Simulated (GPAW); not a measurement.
Wanted: an ASE script for a GPAW 26.7.0 run.

```yaml
Task: equation of state
Functional: LDA
Potentials_or_basis: the program's PAW data sets (release 1.2.1) made for this functional
Cutoff: 600 eV
Basis: pw
k_mesh: 6 × 6 × 6
Occupations: fermi-dirac, width 0.05 eV
Spin: no spin polarisation
Maxiter: 150
Eos_scales: "[0.94, 0.96, 0.98, 1.0, 1.02, 1.04, 1.06]"
```

The system is BiTe.

```
CELL_PARAMETERS angstrom
2.42271 1.39875 3.31729
-2.42271 1.39875 3.31729
0.00000 -2.79750 3.31729
ATOMIC_POSITIONS crystal
Bi 0.50000 0.50000 0.50000
Te 0.00000 0.00000 0.00000
```

The cell comes from a database or a generator and needn't be the stable form of this composition.

The input as run:

run.py

```python
from ase import Atoms
from ase.eos import EquationOfState
from ase.io import Trajectory
from ase.units import GPa
from gpaw import GPAW, PW

atoms = Atoms(['Bi', 'Te'],
              cell=[[2.4227077728, 1.3987509848, 3.3172919545],
                    [-2.4227077728, 1.3987509848, 3.3172919545],
                    [0.0, -2.7975019696, 3.3172919545]],
              scaled_positions=[[0.5, 0.5, 0.5],
                                [0.0, 0.0, 0.0]],
              pbc=True)

traj = Trajectory('eos.traj', 'w')
volumes, energies = [], []
for x in [0.94, 0.96, 0.98, 1.0, 1.02, 1.04, 1.06]:
    a = atoms.copy()
    a.set_cell(atoms.cell * x**(1 / 3), scale_atoms=True)
    calc = GPAW(mode=PW(600),
                xc='LDA',
                kpts={'size': (6, 6, 6), 'gamma': True},
                occupations={'name': 'fermi-dirac', 'width': 0.05},
                nbands=20,
                convergence={'density': 1e-05, 'energy': 1e-05},
                maxiter=150,
                txt=f'eos-{x:.2f}.txt')
    a.calc = calc
    energies.append(a.get_potential_energy(force_consistent=True))
    volumes.append(a.get_volume())
    p = -a.get_stress()[:3].mean() / GPa
    calc.write(f'eos-{x:.2f}.gpw')
    traj.write(a)
    print(f'{x:.2f} {volumes[-1]:10.4f} A^3 {energies[-1]:14.6f} eV {p:9.3f} GPa', flush=True)

v0, e0, B = EquationOfState(volumes, energies, eos='birchmurnaghan').fit()
print(f'V0 = {v0:.4f} A^3, E0 = {e0:.6f} eV, B0 = {B / GPa:.2f} GPa')
```

Potentials or basis: the program's PAW data sets (release 1.2.1) made for this functional, pw.

The run is started by

```console
$ OMP_NUM_THREADS=1 python run.py
```

Results of the run:

The equilibrium volume is 31.22 Å³/atom (rough: see the caveat) and the bulk modulus at fixed shape and positions is 59 GPa (rough).

Caveat: the minimum lies near or beyond the end of the volumes run; the cell was scaled at fixed shape and fractional positions, which overstates the stiffness of a crystal with free parameters, most of all of layers and chains.

It took 2.1 min on 1 thread of Arm Neoverse V2 (shared host), peak memory 0.31 GiB.
